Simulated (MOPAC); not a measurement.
# C6H7N (1-cyclopentenecarbonitrile): PM6, part 2 of 2

MOPAC 23.2.5. The steps go on from the part before.

## (3) The doublet cation: a structure relaxation at PM6

File run.mop:

```
PM6 DOUBLET UHF GNORM=0.05 CYCLES=300 CHARGE=1 DISP AUX(PRECISION=6) T=10M THREADS=1
C6H7N

N     -2.705092 1    -1.157131 1     2.129422 1
C     -1.828200 1    -0.847988 1     1.440781 1
C     -0.752079 1    -0.458329 1     0.595290 1
C      0.100988 1    -1.273619 1    -0.052306 1
C      1.108655 1    -0.493441 1    -0.852853 1
C      0.755826 1     0.996461 1    -0.608951 1
C     -0.465812 1     1.006317 1     0.342759 1
H      0.115761 1    -2.352180 1    -0.041747 1
H      1.052942 1    -0.753774 1    -1.925699 1
H      2.139935 1    -0.724973 1    -0.529257 1
H      0.520892 1     1.506352 1    -1.557145 1
H      1.607249 1     1.535466 1    -0.163104 1
H     -1.336635 1     1.511379 1    -0.112045 1
H     -0.247807 1     1.539415 1     1.285399 1
```

Command:

```
$ mopac run.mop
```

run.out:

```text
MOPAC v23.2.5
PM6 CALCULATION RESULTS

 *  PM6        - The PM6 Hamiltonian to be used
 *  DOUBLET    - SPIN STATE DEFINED AS A DOUBLET
 *  UHF        - UNRESTRICTED HARTREE-FOCK CALCULATION
 *
 *
 *
 *                 CHARGE ON SYSTEM = +1
 *
 *
 *
 *  THREADS=1  - MULTI-THREADING NOT USED
 *  CYCLES=    - DO A MAXIMUM OF 300 STEPS
 *  GNORM      - EXIT WHEN GRADIENT NORM DROPS BELOW 0.050
 *  AUX        - OUTPUT AUXILIARY INFORMATION
 *  DISP       - PRINT DISPERSION AND HYDROGEN BOND ENERGIES
PM6 DOUBLET UHF GNORM=0.05 CYCLES=300 CHARGE=1 DISP AUX(PRECISION=6) T=10M THREADS=1
 C6H7N

   ATOM   CHEMICAL          X               Y               Z
  NUMBER   SYMBOL      (ANGSTROMS)     (ANGSTROMS)     (ANGSTROMS)

     1       N         -2.70509200  *  -1.15713100  *   2.12942200  *
     2       C         -1.82820000  *  -0.84798800  *   1.44078100  *
     3       C         -0.75207900  *  -0.45832900  *   0.59529000  *
     4       C          0.10098800  *  -1.27361900  *  -0.05230600  *
     5       C          1.10865500  *  -0.49344100  *  -0.85285300  *
     6       C          0.75582600  *   0.99646100  *  -0.60895100  *
     7       C         -0.46581200  *   1.00631700  *   0.34275900  *
     8       H          0.11576100  *  -2.35218000  *  -0.04174700  *
     9       H          1.05294200  *  -0.75377400  *  -1.92569900  *
    10       H          2.13993500  *  -0.72497300  *  -0.52925700  *
    11       H          0.52089200  *   1.50635200  *  -1.55714500  *
    12       H          1.60724900  *   1.53546600  *  -0.16310400  *
    13       H         -1.33663500  *   1.51137900  *  -0.11204500  *
    14       H         -0.24780700  *   1.53941500  *   1.28539900  *

          CARTESIAN COORDINATES

    NO.       ATOM           X           Y           Z

     1         N         -2.7051     -1.1571      2.1294
     2         C         -1.8282     -0.8480      1.4408
     3         C         -0.7521     -0.4583      0.5953
     4         C          0.1010     -1.2736     -0.0523
     5         C          1.1087     -0.4934     -0.8529
     6         C          0.7558      0.9965     -0.6090
     7         C         -0.4658      1.0063      0.3428
     8         H          0.1158     -2.3522     -0.0417
     9         H          1.0529     -0.7538     -1.9257
    10         H          2.1399     -0.7250     -0.5293
    11         H          0.5209      1.5064     -1.5571
    12         H          1.6072      1.5355     -0.1631
    13         H         -1.3366      1.5114     -0.1120
    14         H         -0.2478      1.5394      1.2854

           Empirical Formula: C6 H7 N  =    14 atoms

      MOLECULAR POINT GROUP   :   Cs

 DOUBLET STATE CALCULATION

          UHF CALCULATION, NO. OF ALPHA ELECTRONS =   18
                           NO. OF BETA  ELECTRONS =   17

          Geometry optimization using EF

          DIAGONAL MATRIX USED AS START HESSIAN

 CYCLE:     1 TIME:   0.012 TIME LEFT: 10.00M  GRAD.:   173.243 HEAT:  254.6431
 CYCLE:     2 TIME:   0.012 TIME LEFT: 10.00M  GRAD.:    83.666 HEAT:  250.3039
 CYCLE:     3 TIME:   0.012 TIME LEFT: 10.00M  GRAD.:   118.337 HEAT:  250.0777
 CYCLE:     4 TIME:   0.008 TIME LEFT: 10.00M  GRAD.:   102.187 HEAT:  249.9866
 CYCLE:     5 TIME:   0.008 TIME LEFT: 10.00M  GRAD.:    43.969 HEAT:  248.9191
 CYCLE:     6 TIME:   0.008 TIME LEFT: 10.00M  GRAD.:    47.837 HEAT:  248.8124
 CYCLE:     7 TIME:   0.004 TIME LEFT: 10.00M  GRAD.:    27.682 HEAT:  248.5127
 CYCLE:     8 TIME:   0.012 TIME LEFT: 10.00M  GRAD.:    19.497 HEAT:  248.3195
 CYCLE:     9 TIME:   0.008 TIME LEFT: 10.00M  GRAD.:     6.924 HEAT:  248.2359
 CYCLE:    10 TIME:   0.008 TIME LEFT: 10.00M  GRAD.:     8.527 HEAT:  248.2142
 CYCLE:    11 TIME:   0.004 TIME LEFT: 10.00M  GRAD.:     5.028 HEAT:  248.1793
 CYCLE:    12 TIME:   0.004 TIME LEFT: 10.00M  GRAD.:     6.835 HEAT:  248.1594
 CYCLE:    13 TIME:   0.004 TIME LEFT: 10.00M  GRAD.:     6.700 HEAT:  248.1559
 CYCLE:    14 TIME:   0.004 TIME LEFT: 10.00M  GRAD.:     5.960 HEAT:  248.1522
 CYCLE:    15 TIME:   0.008 TIME LEFT: 10.00M  GRAD.:     2.065 HEAT:  248.1421
 CYCLE:    16 TIME:   0.004 TIME LEFT: 10.00M  GRAD.:     1.814 HEAT:  248.1400
 CYCLE:    17 TIME:   0.004 TIME LEFT: 10.00M  GRAD.:     1.688 HEAT:  248.1386
 CYCLE:    18 TIME:   0.004 TIME LEFT: 10.00M  GRAD.:     1.670 HEAT:  248.1369
 CYCLE:    19 TIME:   0.004 TIME LEFT: 10.00M  GRAD.:     1.774 HEAT:  248.1349
 CYCLE:    20 TIME:   0.004 TIME LEFT: 10.00M  GRAD.:     0.900 HEAT:  248.1335
 CYCLE:    21 TIME:   0.004 TIME LEFT: 10.00M  GRAD.:     0.818 HEAT:  248.1326
 CYCLE:    22 TIME:   0.008 TIME LEFT: 10.00M  GRAD.:     0.657 HEAT:  248.1318
 CYCLE:    23 TIME:   0.004 TIME LEFT: 10.00M  GRAD.:     0.461 HEAT:  248.1312
 CYCLE:    24 TIME:   0.004 TIME LEFT: 10.00M  GRAD.:     0.465 HEAT:  248.1308
 CYCLE:    25 TIME:   0.004 TIME LEFT: 10.00M  GRAD.:     0.461 HEAT:  248.1305
 CYCLE:    26 TIME:   0.004 TIME LEFT: 10.00M  GRAD.:     0.378 HEAT:  248.1301
 CYCLE:    27 TIME:   0.004 TIME LEFT: 10.00M  GRAD.:     0.236 HEAT:  248.1300
 CYCLE:    28 TIME:   0.004 TIME LEFT: 10.00M  GRAD.:     0.174 HEAT:  248.1298
 CYCLE:    29 TIME:   0.004 TIME LEFT: 10.00M  GRAD.:     0.175 HEAT:  248.1297
 CYCLE:    30 TIME:   0.004 TIME LEFT: 10.00M  GRAD.:     0.132 HEAT:  248.1297
 CYCLE:    31 TIME:   0.004 TIME LEFT: 10.00M  GRAD.:     0.562 HEAT:  248.1297
 CYCLE:    32 TIME:   0.004 TIME LEFT: 10.00M  GRAD.:     0.246 HEAT:  248.1296
 CYCLE:    33 TIME:   0.004 TIME LEFT: 10.00M  GRAD.:     0.247 HEAT:  248.1295
 CYCLE:    34 TIME:   0.008 TIME LEFT: 10.00M  GRAD.:     0.166 HEAT:  248.1294
 CYCLE:    35 TIME:   0.004 TIME LEFT: 10.00M  GRAD.:     0.135 HEAT:  248.1293
 CYCLE:    36 TIME:   0.004 TIME LEFT: 10.00M  GRAD.:     0.093 HEAT:  248.1293
 CYCLE:    37 TIME:   0.004 TIME LEFT: 10.00M  GRAD.:     0.104 HEAT:  248.1292
 CYCLE:    38 TIME:   0.004 TIME LEFT: 10.00M  GRAD.:     0.091 HEAT:  248.1292
 CYCLE:    39 TIME:   0.004 TIME LEFT: 10.00M  GRAD.:     0.065 HEAT:  248.1292
 CYCLE:    40 TIME:   0.004 TIME LEFT: 10.00M  GRAD.:     0.056 HEAT:  248.1291
 CYCLE:    41 TIME:   0.004 TIME LEFT: 10.00M  GRAD.:     0.050 HEAT:  248.1291

     GRADIENT =  0.04978 IS LESS THAN CUTOFF =  0.05000

 -------------------------------------------------------------------------------
 PM6 DOUBLET UHF GNORM=0.05 CYCLES=300 CHARGE=1 DISP AUX(PRECISION=6) T=10M THREADS=1
 C6H7N

     GEOMETRY OPTIMISED USING EIGENVECTOR FOLLOWING (EF).
     SCF FIELD WAS ACHIEVED

                              PM6 CALCULATION

          FINAL HEAT OF FORMATION =        248.12911 KCAL/MOL =    1038.17220 KJ/MOL

          TOTAL ENERGY            =     -23044.59741 KCAL/MOL = ELECTRONIC ENERGY + CORE-CORE REPULSION
          ENERGY OF ATOMS         =      23292.72652 KCAL/MOL
                              SUM =        248.12911 KCAL/MOL
          DISPERSION ENERGY       =          0.00000 KCAL/MOL
                              SUM =        248.12911 KCAL/MOL = FINAL HEAT OF FORMATION

          TOTAL ENERGY            =       -999.30832 EV
          ELECTRONIC ENERGY       =      -4251.22713 EV
          CORE-CORE REPULSION     =       3251.91880 EV
          COSMO AREA              =        139.77 SQUARE ANGSTROMS
          COSMO VOLUME            =        129.02 CUBIC ANGSTROMS

          GRADIENT NORM           =          0.04978          =       0.01331 PER ATOM
          IONIZATION POTENTIAL    =         15.655042 EV
          ALPHA SOMO LUMO (EV)    =        -15.655 -6.844
          BETA  SOMO LUMO (EV)    =        -16.860 -8.402
          NO. OF ALPHA ELECTRONS  =         18
          NO. OF BETA  ELECTRONS  =         17
          MOLECULAR WEIGHT        =         93.1280         POINT GROUP:  Cs

          MOLECULAR DIMENSIONS (Angstroms)

            Atom       Atom       Distance
            H    12    N     1     5.60482
            H     8    H    13     4.11554
            H    14    H     9     2.75482

          SCF CALCULATIONS        =         47

          WALL-CLOCK TIME         =      0.238 SECONDS
          COMPUTATION TIME        =      0.233 SECONDS

   ATOM   CHEMICAL          X               Y               Z
  NUMBER   SYMBOL      (ANGSTROMS)     (ANGSTROMS)     (ANGSTROMS)

     1       N         -2.70495891  *  -1.19092161  *   2.12923130  *
     2       C         -1.83650094  *  -0.84335959  *   1.44680186  *
     3       C         -0.77638644  *  -0.40801618  *   0.61363297  *
     4       C          0.12861897  *  -1.28189021  *  -0.07252237  *
     5       C          1.09073798  *  -0.50168978  *  -0.83979251  *
     6       C          0.75617307  *   0.98742150  *  -0.60875789  *
     7       C         -0.46057471  *   1.00174968  *   0.33914263  *
     8       H          0.10700800  *  -2.37450887  *  -0.03146248  *
     9       H          1.10067890  *  -0.77766704  *  -1.93389461  *
    10       H          2.15991046  *  -0.75027311  *  -0.57840031  *
    11       H          0.53324379  *   1.50714117  *  -1.56394194  *
    12       H          1.61773082  *   1.53491816  *  -0.17255294  *
    13       H         -1.33526788  *   1.56751480  *  -0.08732090  *
    14       H         -0.27170751  *   1.59486504  *   1.27710025  *

                             CARTESIAN COORDINATES

   1    N       -2.704958908    -1.190921607     2.129231297
   2    C       -1.836500943    -0.843359590     1.446801856
   3    C       -0.776386436    -0.408016178     0.613632966
   4    C        0.128618971    -1.281890207    -0.072522368
   5    C        1.090737982    -0.501689785    -0.839792512
   6    C        0.756173074     0.987421501    -0.608757887
   7    C       -0.460574711     1.001749684     0.339142630
   8    H        0.107007996    -2.374508868    -0.031462479
   9    H        1.100678901    -0.777667037    -1.933894608
  10    H        2.159910459    -0.750273115    -0.578400309
  11    H        0.533243791     1.507141171    -1.563941937
  12    H        1.617730823     1.534918164    -0.172552944
  13    H       -1.335267879     1.567514799    -0.087320898
  14    H       -0.271707514     1.594865038     1.277100248

           Empirical Formula: C6 H7 N  =    14 atoms

      MOLECULAR POINT GROUP   :   Cs

          ALPHA EIGENVALUES
 -36.47014 -36.27847 -31.60566 -31.05033 -26.53448 -25.82389 -23.83855 -21.91173
 -20.37116 -20.03181 -19.61374 -19.01285 -18.68065 -18.24318 -18.06350 -17.54828
 -17.46865 -15.65504  -6.84391  -4.10029  -3.56223  -2.77600  -2.60106  -2.32164
  -1.82229  -1.58340  -1.12028  -0.49137  -0.48005  -0.26363   0.45369   0.46814
   0.62768   0.80755   1.33808

           BETA EIGENVALUES
 -36.29796 -36.10884 -31.49018 -30.90412 -26.43427 -25.67793 -23.69751 -21.48453
 -20.22810 -19.93108 -19.23770 -18.60956 -18.56386 -18.19729 -17.96314 -17.34765
 -16.85986  -8.40158  -5.49694  -4.01275  -3.19743  -2.66630  -2.48266  -2.19971
  -1.72800  -1.47347  -1.06698  -0.38755  -0.36909  -0.16152   0.52561   0.53063
   0.68882   0.83277   1.34779

              NET ATOMIC CHARGES AND DIPOLE CONTRIBUTIONS

  ATOM NO.   TYPE          CHARGE      No. of ELECS.   s-Pop       p-Pop
    1          N           0.089986        4.9100     1.80188     3.10814
    2          C          -0.111162        4.1112     1.11701     2.99416
    3          C           0.288959        3.7110     1.12650     2.58454
    4          C           0.137885        3.8621     1.18184     2.68028
    5          C          -0.373324        4.3733     1.09985     3.27347
    6          C          -0.210788        4.2108     1.09239     3.11839
    7          C          -0.363604        4.3636     1.10176     3.26184
    8          H           0.202307        0.7977     0.79769
    9          H           0.246925        0.7531     0.75308
   10          H           0.246843        0.7532     0.75316
   11          H           0.181185        0.8188     0.81881
   12          H           0.181206        0.8188     0.81879
   13          H           0.241767        0.7582     0.75823
   14          H           0.241817        0.7582     0.75818
 DIPOLE           X         Y         Z       TOTAL
 POINT-CHG.     3.309     0.260    -2.580     4.204
 HYBRID         0.290    -0.021    -0.225     0.368
 SUM            3.599     0.239    -2.805     4.569

          ATOMIC ORBITAL ELECTRON POPULATIONS

     Atom    s        px        py        pz
    1  N   1.80188   1.07710   1.01241   1.01862
    2  C   1.11701   0.98705   1.00541   1.00170
    3  C   1.12650   0.82784   0.98203   0.77467
    4  C   1.18184   0.84316   1.07504   0.76208
    5  C   1.09985   1.10458   1.03064   1.13825
    6  C   1.09239   1.03909   0.97490   1.10441
    7  C   1.10176   1.11385   1.00047   1.14752
    8  H   0.79769
    9  H   0.75308
   10  H   0.75316
   11  H   0.81881
   12  H   0.81879
   13  H   0.75823
   14  H   0.75818

                    (SZ)    =    0.500000
                    (S**2)  =    0.758240

          ATOMIC ORBITAL SPIN POPULATIONS

    Atom   Total    s     px     py     pz
         Atomic
    1  N  0.1521  0.003  0.048  0.026  0.076
    2  C -0.1131 -0.008 -0.033 -0.026 -0.046
    3  C  0.4014  0.007  0.147  0.011  0.237
    4  C  0.4023  0.007  0.147  0.011  0.237
    5  C  0.0118 -0.004  0.004 -0.004  0.015
    6  C  0.0031 -0.000  0.002 -0.001  0.003
    7  C  0.0071 -0.004  0.009 -0.015  0.017
    8  H -0.0127 -0.013
    9  H  0.0373  0.037
   10  H  0.0372  0.037
   11  H  0.0041  0.004
   12  H  0.0041  0.004
   13  H  0.0325  0.033
   14  H  0.0326  0.033

 *                    *
 * JOB ENDED NORMALLY *
 *                    *

 TOTAL JOB TIME:             0.24 SECONDS

 == MOPAC DONE ==
```

Run time: 0.26 s. Hardware: 1 thread of Arm Neoverse N1, shared host.

Steps, from the record of the run:

| step | energy from the first frame kept (eV) | largest force (eV/Å) |
| --- | --- | --- |
| 0 | 0.0000 | 5.1195 |
| 2 | -0.1980 | 3.6765 |
| 4 | -0.2482 | 1.0825 |
| 6 | -0.2658 | 0.5173 |
| 8 | -0.2778 | 0.1251 |
| 10 | -0.2803 | 0.1078 |
| 12 | -0.2813 | 0.1871 |
| 14 | -0.2819 | 0.0436 |
| 16 | -0.2821 | 0.0397 |
| 18 | -0.2822 | 0.0416 |
| 20 | -0.2823 | 0.0209 |
| 22 | -0.2824 | 0.0108 |
| 24 | -0.2824 | 0.0099 |
| 26 | -0.2824 | 0.0060 |
| 28 | -0.2824 | 0.0039 |
| 30 | -0.2824 | 0.0130 |
| 32 | -0.2825 | 0.0062 |
| 34 | -0.2825 | 0.0026 |
| 36 | -0.2825 | 0.0024 |
| 38 | -0.2825 | 0.0021 |
| 40 | -0.2825 | 0.0013 |

After the run. Bond lengths: N1–C2 1.158 Å, C2–C3 1.417 Å, C3–C4 1.433 Å, C4–C5 1.457 Å, C5–C6 1.544 Å, C3–C7 1.471 Å, C6–C7 1.542 Å, C4–H8 1.094 Å, C5–H9 1.128 Å, C5–H10 1.128 Å, C6–H11 1.110 Å, C6–H12 1.110 Å, C7–H13 1.126 Å, C7–H14 1.126 Å. Some angles: N1–C2–C3 179.6°, C2–C3–C4 124.5°, C2–C3–C7 124.4°, C4–C3–C7 111.1°, C3–C4–C5 110.0°, C4–C5–C6 107.1°, C5–C6–C7 105.8°, C3–C7–C6 106.0°, C3–C4–H8 125.4°, C5–C4–H8 124.6°.

## (4) Summary of results

The summary covers parts 1 to 2.

At PM6:

| quantity | value |
| --- | --- |
| run 1, PM6: total energy at the end | -37.06419 Eh |
| run 1, PM6: dipole moment | 4.33 D |
| run 1, PM6: HOMO energy | -10.06 eV |
| run 1, PM6: LUMO energy | -0.06 eV |
| run 1, PM6: HOMO–LUMO gap | 10.00 eV |
| run 1, PM6: heat of formation | 34.6 kcal/mol |
| doublet cation: total energy at the end | -36.72390 Eh |
| doublet cation: HOMO energy (over α and β) | -15.65 eV |
| doublet cation: LUMO energy (over α and β) | -8.40 eV |
| doublet cation: heat of formation | 248.1 kcal/mol |
| doublet cation: ⟨S²⟩ | 0.758 |
| adiabatic ionisation energy (to the doublet cation, no zero-point term) | 9.260 eV |

**Reading.** The adiabatic ionisation energy (to the doublet cation, no zero-point term) is 9.26 eV (893 kJ/mol). The optimisation (run 1, PM6) took 54 steps and changed the energy by -0.174 eV. The measured heat of formation at 298 K is 37.4 kcal/mol (CRC Handbook of Chemistry and Physics); the method is off by -2.8 kcal/mol. The optimisation (doublet cation) took 40 steps and changed the energy by -0.282 eV.
